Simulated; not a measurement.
# Si: an energy map of one atom, part 2 of 2

This session takes Si and sets out to map the energy of atom 1 (Si) over a plane.

DFT r2SCAN, scalar-relativistic, plane waves, PAW. The steps go on from the part before.

## 17. p = 0.000, q = -0.300

Input file input.yaml:

```yaml
crystal:
  lattice:
    - [3.8313174605, 0.0, 0.0]
    - [-1.9156587303, 3.3180182508, 0.0]
    - [0.0, 0.0, 6.3326220002]
  atoms:
    - { symbol: Si, position: [0.3333333333, 0.6666666667, 0.0156357581] }
    - { symbol: Si, position: [0.6666666667, 0.3333333333, 0.5630095] }
    - { symbol: Si, position: [0.3333333333, 0.6666666667, 0.4369905] }
    - { symbol: Si, position: [0.6666666667, 0.3333333333, 0.9369905] }
basis:
  ecutwfc: 500
kpoints:
  mp_grid: { grid: [12, 12, 6] }
hamiltonian:
  xc: r2scan
scf:
  occupations: { method: gaussian, width: 0.05 }
output:
  forces: true
  stress: true
  eigenvalues: true
```

Run with:

```bash
> dft run input.yaml --threads 1 --pin off --max-ram 2560MiB --backend cpu --events-out ev --progress --plain --runs-dir out
```

What it wrote (excerpt; [...] marks lines left out):

```text
[...]
SCF converged after 7 iterations
Free energy (F): -2555.697741 eV
[...]
E sigma→0 (E₀):  -2555.697551 eV
Entropy (-TS):   -0.000381 eV (-0.095 meV/atom)
Fermi energy:    6.688140 eV
[...]
--- Forces (eV/Å), atoms counted from 1 ---
  atom   1  Si     0.00000000     0.00000000     2.91403278
  atom   2  Si    -0.00000000    -0.00000000    -0.47714537
  atom   3  Si    -0.00000000     0.00000000    -1.20768151
  atom   4  Si    -0.00000000    -0.00000000    -1.22922233
[...]
--- Stress (GPa, compression-positive) ---
        3.724045       0.000000       0.000000
        0.000000       3.724045       0.000000
        0.000000       0.000000      -2.640854
  P = ⅓ Tr σ = 1.6024 GPa (16.024 kbar)
--- Band table (eV; the first three rows and the last of 100) ---
  k-point 0: bands = ["-6.5842", "-4.2030", "-0.6218", "4.3379", "4.3379", "6.1377", "6.1377", "6.7289", "7.5088", "8.5107", "8.5107", "8.6094"]
[...]
```

Run time: 21 s. Hardware: 1 thread of Intel Xeon at 2.70GHz, shared host; peak memory 0.54 GiB.

## 18. At p = 0.000, q = 0.300

Changes to input.yaml since step 17:

```diff
@@ -6,3 +6,3 @@
   atoms:
-    - { symbol: Si, position: [0.3333333333, 0.6666666667, 0.0156357581] }
+    - { symbol: Si, position: [0.3333333333, 0.6666666667, 0.1103832419] }
     - { symbol: Si, position: [0.6666666667, 0.3333333333, 0.5630095] }
```

Run with:

```bash
> dft run input.yaml --threads 1 --pin off --max-ram 2560MiB --backend cpu --events-out ev --progress --plain --runs-dir out
```

What it wrote (excerpt; [...] marks lines left out):

```text
[...]
SCF converged after 7 iterations
Free energy (F): -2555.327030 eV
[...]
E sigma→0 (E₀):  -2555.326890 eV
Entropy (-TS):   -0.000279 eV (-0.070 meV/atom)
Fermi energy:    6.880643 eV
[...]
--- Forces (eV/Å), atoms counted from 1 ---
  atom   1  Si    -0.00000000    -0.00000000    -6.69075072
  atom   2  Si     0.00000000    -0.00000000     0.46934201
  atom   3  Si     0.00000000     0.00000000     4.24646799
  atom   4  Si     0.00000000    -0.00000000     1.97492759
[...]
--- Stress (GPa, compression-positive) ---
       -2.467195       0.000000       0.000000
        0.000000      -2.467195       0.000000
        0.000000       0.000000      12.520199
  P = ⅓ Tr σ = 2.5286 GPa (25.286 kbar)
--- Band table (eV; the first three rows and the last of 100) ---
  k-point 0: bands = ["-6.5945", "-3.5975", "-1.8572", "4.6659", "4.6659", "5.1709", "7.0219", "7.0219", "7.8285", "8.2160", "8.2160", "9.3273"]
[...]
```

Run time: 16 s. Hardware: 1 thread of Intel Xeon at 2.70GHz, shared host; peak memory 0.54 GiB.

## 19. p = 0.300, q = -0.600

Changes to input.yaml since step 18:

```diff
@@ -6,3 +6,3 @@
   atoms:
-    - { symbol: Si, position: [0.3333333333, 0.6666666667, 0.1103832419] }
+    - { symbol: Si, position: [0.3785410413, 0.7570820825, -0.0317379837] }
     - { symbol: Si, position: [0.6666666667, 0.3333333333, 0.5630095] }
```

Run with:

```bash
> dft run input.yaml --threads 1 --pin off --max-ram 2560MiB --backend cpu --events-out ev --progress --plain --runs-dir out
```

What it wrote (excerpt; [...] marks lines left out):

```text
[...]
SCF converged after 7 iterations
Free energy (F): -2553.517983 eV
[...]
E sigma→0 (E₀):  -2553.517425 eV
Entropy (-TS):   -0.001116 eV (-0.279 meV/atom)
Fermi energy:    6.291337 eV
[...]
--- Forces (eV/Å), atoms counted from 1 ---
  atom   1  Si     0.00000000    -9.22895668     3.30528426
  atom   2  Si     0.00000000    -0.07611055    -0.95687812
  atom   3  Si    -0.00000000     0.12515828    -1.12723050
  atom   4  Si    -0.00000000     9.17991254    -1.22119256
[...]
--- Stress (GPa, compression-positive) ---
       -1.716116      -0.000000       0.000000
       -0.000000      27.100361      -1.370226
        0.000000      -1.370226      -1.789893
  P = ⅓ Tr σ = 7.8648 GPa (78.648 kbar)
--- Band table (eV; the first three rows and the last of 242) ---
  k-point 0: bands = ["-6.9663", "-4.3494", "-0.3591", "3.0567", "4.8569", "5.8447", "6.3975", "6.6075", "7.2414", "7.6363", "8.7140", "9.1288"]
[...]
```

Wall time 43 s (1 thread of Intel Xeon at 2.70GHz, shared host); peak memory 0.69 GiB.

## 20. p = 0.300, q = 0.000

Changes to input.yaml since step 19:

```diff
@@ -6,3 +6,3 @@
   atoms:
-    - { symbol: Si, position: [0.3785410413, 0.7570820825, -0.0317379837] }
+    - { symbol: Si, position: [0.3785410413, 0.7570820825, 0.0630095] }
     - { symbol: Si, position: [0.6666666667, 0.3333333333, 0.5630095] }
```

Run with:

```bash
> dft run input.yaml --threads 1 --pin off --max-ram 2560MiB --backend cpu --events-out ev --progress --plain --runs-dir out
```

What it wrote (excerpt; [...] marks lines left out):

```text
Warning: RAYON_NUM_THREADS=1 ignored (pool sized by the plan → 1); use --threads N
[...]
[... 3 set-up lines as earlier in the session ...]
[...]
Crystal: 4 atoms, lattice volume = 80.503 Å³
Basis set: ecut = 500 eV, 2033 PW (Γ), exchange–correlation on 120×120×192 points (64 copies of the dense FFT grid, shifted against one another)
[...]
  atom   3  Si    -0.00000000     0.28476213    -0.12294188
  atom   4  Si    -0.00000000     5.19920821    -1.09840510
[...]
--- Stress (GPa, compression-positive) ---
       -3.120191      -0.000000       0.000000
       -0.000000       9.375725      -5.876401
        0.000000      -5.876402       1.041800
  P = ⅓ Tr σ = 2.4324 GPa (24.324 kbar)
--- Band table (eV; the first three rows and the last of 242) ---
  k-point 0: bands = ["-6.4792", "-4.1182", "-1.1689", "4.1843", "5.1009", "5.6240", "6.3862", "7.1272", "7.6127", "7.8372", "8.6592", "9.0688"]
[...]
```

Run time: 37 s. Hardware: 1 thread of Intel Xeon at 2.70GHz, shared host; peak memory 0.69 GiB.

## 21. At p = 0.300, q = 0.600

Changes to input.yaml since step 20:

```diff
@@ -6,3 +6,3 @@
   atoms:
-    - { symbol: Si, position: [0.3785410413, 0.7570820825, 0.0630095] }
+    - { symbol: Si, position: [0.3785410413, 0.7570820825, 0.1577569837] }
     - { symbol: Si, position: [0.6666666667, 0.3333333333, 0.5630095] }
@@ -22 +22,5 @@
   eigenvalues: true
+  write_density: true
+  write_potential: true
+  elf: true
+  volumetric_format: npy
```

Run with:

```bash
> dft run input.yaml --threads 1 --pin off --max-ram 2560MiB --backend cpu --events-out ev --progress --plain --runs-dir out
```

What it wrote (excerpt; [...] marks lines left out):

```text
[...]
SCF converged after 7 iterations
Free energy (F): -2551.785852 eV
[...]
E sigma→0 (E₀):  -2551.784907 eV
Entropy (-TS):   -0.001892 eV (-0.473 meV/atom)
Fermi energy:    6.680707 eV
[...]
--- Forces (eV/Å), atoms counted from 1 ---
  atom   1  Si    -0.00000000     1.28752501   -17.79644311
  atom   2  Si     0.00000000    -0.14993377     0.96214756
  atom   3  Si     0.00000000    -2.30028504    14.47766421
  atom   4  Si    -0.00000000     1.16269200     2.35663318
[...]
--- Stress (GPa, compression-positive) ---
       -4.196951      -0.000000       0.000000
       -0.000000      -0.571035     -10.757312
        0.000000     -10.757313      44.874040
  P = ⅓ Tr σ = 13.3687 GPa (133.687 kbar)
--- Band table (eV; the first three rows and the last of 242) ---
  k-point 0: bands = ["-7.0395", "-3.2540", "-2.4147", "4.1026", "4.4342", "4.4849", "7.2333", "7.2711", "7.6827", "8.1427", "8.4450", "9.1467"]
[...]
```

Run time: 61 s. Hardware: 1 thread of Intel Xeon at 2.70GHz, shared host; peak memory 0.68 GiB.

The maps below are laid out on this run's own conventional cell (a, b, c = 6.636, 3.831, 6.333 Å).

Density in a lattice plane of the grid's cell (edges 6.64 and 6.33 Å, at 0.000 of the third edge), which holds Si.

Ten even steps from '0' (0.02 e/Å³) to '9' (1.02 e/Å³):
```
000000111112343101231100
000000000001232101221000
000000000000123333321000
000000000000123454321000
000000000000123454310000
000000000000123454321000
000000000111233333321000
000011122222333101221000
000012322334453101232100
000123321245554212332100
000123210134443322321000
000012211234322211110000
000012456664311100000000
000012479985310000000000
000012467754310000000000
000002332113321000000000
000001221002432111100000
000011232124543222111000
000001233234554333221100
000001122233454212332100
```
Columns run along the first of these edges and rows up along the second, over one cell in 24 and 20 even steps from the bottom left corner. Atoms in the plane (fractional): Si at (0.38, 0.16), Si at (0.67, 0.56), Si at (0.33, 0.44), Si at (0.67, 0.94).

ELF in the same plane.

Values, 12 rows by 12 columns:
```
0.03 0.07 0.19 0.29 0.27 0.38 0.71 0.41 0.53 0.41 0.62 0.19
0.02 0.04 0.07 0.07 0.05 0.09 0.46 0.75 0.81 0.77 0.53 0.10
0.02 0.03 0.03 0.03 0.02 0.06 0.42 0.86 0.94 0.85 0.44 0.06
0.02 0.04 0.10 0.19 0.23 0.36 0.59 0.69 0.72 0.65 0.39 0.07
0.02 0.09 0.38 0.56 0.48 0.77 0.89 0.50 0.43 0.29 0.50 0.13
0.03 0.15 0.56 0.47 0.18 0.72 0.94 0.75 0.21 0.50 0.57 0.14
0.02 0.12 0.45 0.24 0.34 0.37 0.77 0.67 0.41 0.52 0.33 0.07
0.02 0.06 0.40 0.73 0.83 0.85 0.65 0.25 0.14 0.13 0.07 0.04
0.03 0.04 0.38 0.82 0.86 0.77 0.63 0.23 0.04 0.04 0.05 0.05
0.04 0.05 0.32 0.51 0.28 0.32 0.69 0.62 0.27 0.22 0.18 0.10
0.04 0.07 0.39 0.65 0.33 0.43 0.92 0.87 0.54 0.61 0.49 0.17
0.04 0.08 0.34 0.60 0.59 0.70 0.91 0.80 0.26 0.59 0.68 0.22
```
Columns run along the first of these edges and rows up along the second, over one cell in 12 and 12 even steps from the bottom left corner. Atoms in the plane (fractional): Si at (0.38, 0.16), Si at (0.67, 0.56), Si at (0.33, 0.44), Si at (0.67, 0.94).

Both are smooth fields of the valence electrons: close to the nuclei they are not physical.

Outside the cores ELF peaks at 0.95 on the Si–Si line, 1.1 Å from Si.

## 22. Point p = 0.600, q = -0.300

Changes to input.yaml since step 21:

```diff
@@ -6,3 +6,3 @@
   atoms:
-    - { symbol: Si, position: [0.3785410413, 0.7570820825, 0.1577569837] }
+    - { symbol: Si, position: [0.4237487492, 0.8474974984, 0.0156357581] }
     - { symbol: Si, position: [0.6666666667, 0.3333333333, 0.5630095] }
@@ -22,5 +22 @@
   eigenvalues: true
-  write_density: true
-  write_potential: true
-  elf: true
-  volumetric_format: npy
```

Run with:

```bash
> dft run input.yaml --threads 1 --pin off --max-ram 2560MiB --backend cpu --events-out ev --progress --plain --runs-dir out
```

What it wrote (excerpt; [...] marks lines left out):

```text
[...]
SCF converged after 7 iterations
Free energy (F): -2550.307456 eV
[...]
E sigma→0 (E₀):  -2550.307042 eV
Entropy (-TS):   -0.000828 eV (-0.207 meV/atom)
Fermi energy:    5.986007 eV
[...]
--- Forces (eV/Å), atoms counted from 1 ---
  atom   1  Si     0.00000000   -22.96792129     8.15854237
  atom   2  Si     0.00000000    -0.13439348    -0.41674026
  atom   3  Si    -0.00000000     0.58800788    -1.07039630
  atom   4  Si    -0.00000000    22.51430866    -6.67141241
[...]
--- Stress (GPa, compression-positive) ---
       -3.939843      -0.000000       0.000000
       -0.000000      60.878320     -18.209434
        0.000000     -18.209433       1.521133
  P = ⅓ Tr σ = 19.4865 GPa (194.865 kbar)
--- Band table (eV; the first three rows and the last of 242) ---
  k-point 0: bands = ["-6.8670", "-4.5457", "-0.7727", "3.4061", "5.1691", "5.5015", "6.3617", "6.6480", "7.1005", "7.6029", "8.2611", "9.3386"]
[...]
```

Wall time 44 s (1 thread of Intel Xeon at 2.70GHz, shared host); peak memory 0.69 GiB.

## 23. At p = 0.600, q = 0.300

Changes to input.yaml since step 22:

```diff
@@ -6,3 +6,3 @@
   atoms:
-    - { symbol: Si, position: [0.4237487492, 0.8474974984, 0.0156357581] }
+    - { symbol: Si, position: [0.4237487492, 0.8474974984, 0.1103832419] }
     - { symbol: Si, position: [0.6666666667, 0.3333333333, 0.5630095] }
```

Run with:

```bash
> dft run input.yaml --threads 1 --pin off --max-ram 2560MiB --backend cpu --events-out ev --progress --plain --runs-dir out
```

What it wrote (excerpt; [...] marks lines left out):

```text
[...]
SCF converged after 7 iterations
Free energy (F): -2553.598825 eV
[...]
E sigma→0 (E₀):  -2553.598333 eV
Entropy (-TS):   -0.000984 eV (-0.246 meV/atom)
Fermi energy:    6.710204 eV
[...]
--- Forces (eV/Å), atoms counted from 1 ---
  atom   1  Si     0.00000000    -7.19052249    -0.15024541
  atom   2  Si     0.00000000    -0.14402083     0.38348058
  atom   3  Si     0.00000000    -0.10862704     2.32838660
  atom   4  Si    -0.00000000     7.44317051    -2.56162606
[...]
--- Stress (GPa, compression-positive) ---
       -4.144463      -0.000000       0.000000
       -0.000000      14.468246     -15.127448
        0.000000     -15.127448      13.294372
  P = ⅓ Tr σ = 7.8727 GPa (78.727 kbar)
--- Band table (eV; the first three rows and the last of 242) ---
  k-point 0: bands = ["-6.6957", "-4.0113", "-1.7838", "4.1925", "4.7395", "4.9741", "6.8421", "7.1158", "7.3673", "8.5784", "8.6343", "9.2005"]
[...]
```

It took 38 s on 1 thread of Intel Xeon at 2.70GHz, shared host; peak memory 0.69 GiB.

## 24. p = -0.300, q = -0.300

Changes to input.yaml since step 23:

```diff
@@ -6,3 +6,3 @@
   atoms:
-    - { symbol: Si, position: [0.4237487492, 0.8474974984, 0.1103832419] }
+    - { symbol: Si, position: [0.2881256254, 0.5762512508, 0.0156357581] }
     - { symbol: Si, position: [0.6666666667, 0.3333333333, 0.5630095] }
```

Run with:

```bash
> dft run input.yaml --threads 1 --pin off --max-ram 2560MiB --backend cpu --events-out ev --progress --plain --runs-dir out
```

What it wrote (excerpt; [...] marks lines left out):

```text
[...]
SCF converged after 7 iterations
Free energy (F): -2555.027129 eV
[...]
E sigma→0 (E₀):  -2555.027023 eV
Entropy (-TS):   -0.000212 eV (-0.053 meV/atom)
Fermi energy:    6.501954 eV
[...]
--- Forces (eV/Å), atoms counted from 1 ---
  atom   1  Si    -0.00000000     3.89564477     3.39382162
  atom   2  Si    -0.00000000     0.01652817    -0.46342324
  atom   3  Si     0.00000000    -0.26303061    -1.18623060
  atom   4  Si     0.00000000    -3.64914767    -1.74417553
[...]
--- Stress (GPa, compression-positive) ---
       14.551264       0.000000      -0.000000
        0.000000      -1.324875       1.599101
       -0.000000       1.599101      -2.551587
  P = ⅓ Tr σ = 3.5583 GPa (35.583 kbar)
--- Band table (eV; the first three rows and the last of 242) ---
  k-point 0: bands = ["-6.6517", "-4.2722", "-0.6436", "3.3860", "5.1382", "5.9253", "6.4687", "6.8460", "7.5033", "7.7733", "8.5200", "9.0372"]
[...]
```

Wall time 42 s (1 thread of Intel Xeon at 2.70GHz, shared host); peak memory 0.69 GiB.

## 25. Point p = -0.300, q = 0.300

Changes to input.yaml since step 24:

```diff
@@ -6,3 +6,3 @@
   atoms:
-    - { symbol: Si, position: [0.2881256254, 0.5762512508, 0.0156357581] }
+    - { symbol: Si, position: [0.2881256254, 0.5762512508, 0.1103832419] }
     - { symbol: Si, position: [0.6666666667, 0.3333333333, 0.5630095] }
```

Run with:

```bash
> dft run input.yaml --threads 1 --pin off --max-ram 2560MiB --backend cpu --events-out ev --progress --plain --runs-dir out
```

What it wrote (excerpt; [...] marks lines left out):

```text
[...]
SCF converged after 7 iterations
Free energy (F): -2555.147281 eV
[...]
E sigma→0 (E₀):  -2555.146724 eV
Entropy (-TS):   -0.001114 eV (-0.279 meV/atom)
Fermi energy:    6.938734 eV
[...]
--- Forces (eV/Å), atoms counted from 1 ---
  atom   1  Si    -0.00000000     0.97565294    -5.41046033
  atom   2  Si    -0.00000000     0.08675247     0.45564267
  atom   3  Si    -0.00000000     0.28314241     3.66015421
  atom   4  Si     0.00000000    -1.34554288     1.29465728
[...]
--- Stress (GPa, compression-positive) ---
        0.025115       0.000000      -0.000000
        0.000000      -3.105373       3.843973
       -0.000000       3.843974      11.164383
  P = ⅓ Tr σ = 2.6947 GPa (26.947 kbar)
--- Band table (eV; the first three rows and the last of 242) ---
  k-point 0: bands = ["-6.5934", "-3.6887", "-1.8246", "4.4341", "4.8811", "5.1361", "6.3535", "7.5272", "7.9312", "8.0995", "8.5368", "9.2793"]
[...]
```

Wall time 47 s (1 thread of Intel Xeon at 2.70GHz, shared host); peak memory 0.69 GiB.

## 26. Results of the scan

Energy above the undisturbed cell in eV/cell; points alike by symmetry are filled in, and a dash was not computed:

```csv
p \ q,-0.600,-0.300,0.000,0.300,0.600
-0.600,3.722,2.502,1.404,1.380,3.554
-0.300,2.232,1.188,0.478,1.067,4.350
0.000,1.472,0.517,0.000,0.888,4.674
0.300,2.697,–,0.739,–,4.429
0.600,8.005,5.907,3.623,2.616,4.145
```

Pressure in GPa:

```
 p \ q  -0.600  -0.300  0.000  0.300  0.600
-0.600    10.8     7.3    3.6    2.8    9.7
-0.300     6.1     3.6    1.4    2.7   13.1
 0.000     3.5     1.6    0.2    2.5   14.3
 0.300     7.9       –    2.4      –   13.4
 0.600    25.4    19.5   12.1    7.9   12.1
```

Gap on the mesh in eV:

```csv
p \ q,-0.600,-0.300,0.000,0.300,0.600
-0.600,0.00,0.00,0.00,0.00,0.00
-0.300,0.00,0.00,0.00,0.00,0.00
0.000,0.00,0.00,0.60,0.00,0.00
0.300,0.00,–,0.00,–,0.00
0.600,0.00,0.00,0.00,0.00,0.00
```

Where the gap reads zero, the mesh chosen for the insulator is on the coarse side.

## 27. Results

The summary covers parts 1 to 2.

```
                         quantity                                      value
                    highest point  8.005 eV/cell at (p, q) = (0.600, -0.600)
lowest point away from the origin           0.478 eV/cell at (-0.300, 0.000)
```

The undisturbed cell is the lowest computed point. Read as harmonic, the points at ±0.300 Å give force constants of 13.53 eV/Å² along p and 15.61 eV/Å² along q: the atom moves more easily along p. The gap on the mesh runs from 0.00 to 0.60 eV over the map. Where forces pass 15 eV/Å atoms stand far too close, the PAW spheres overlap strongly and those numbers are rough.
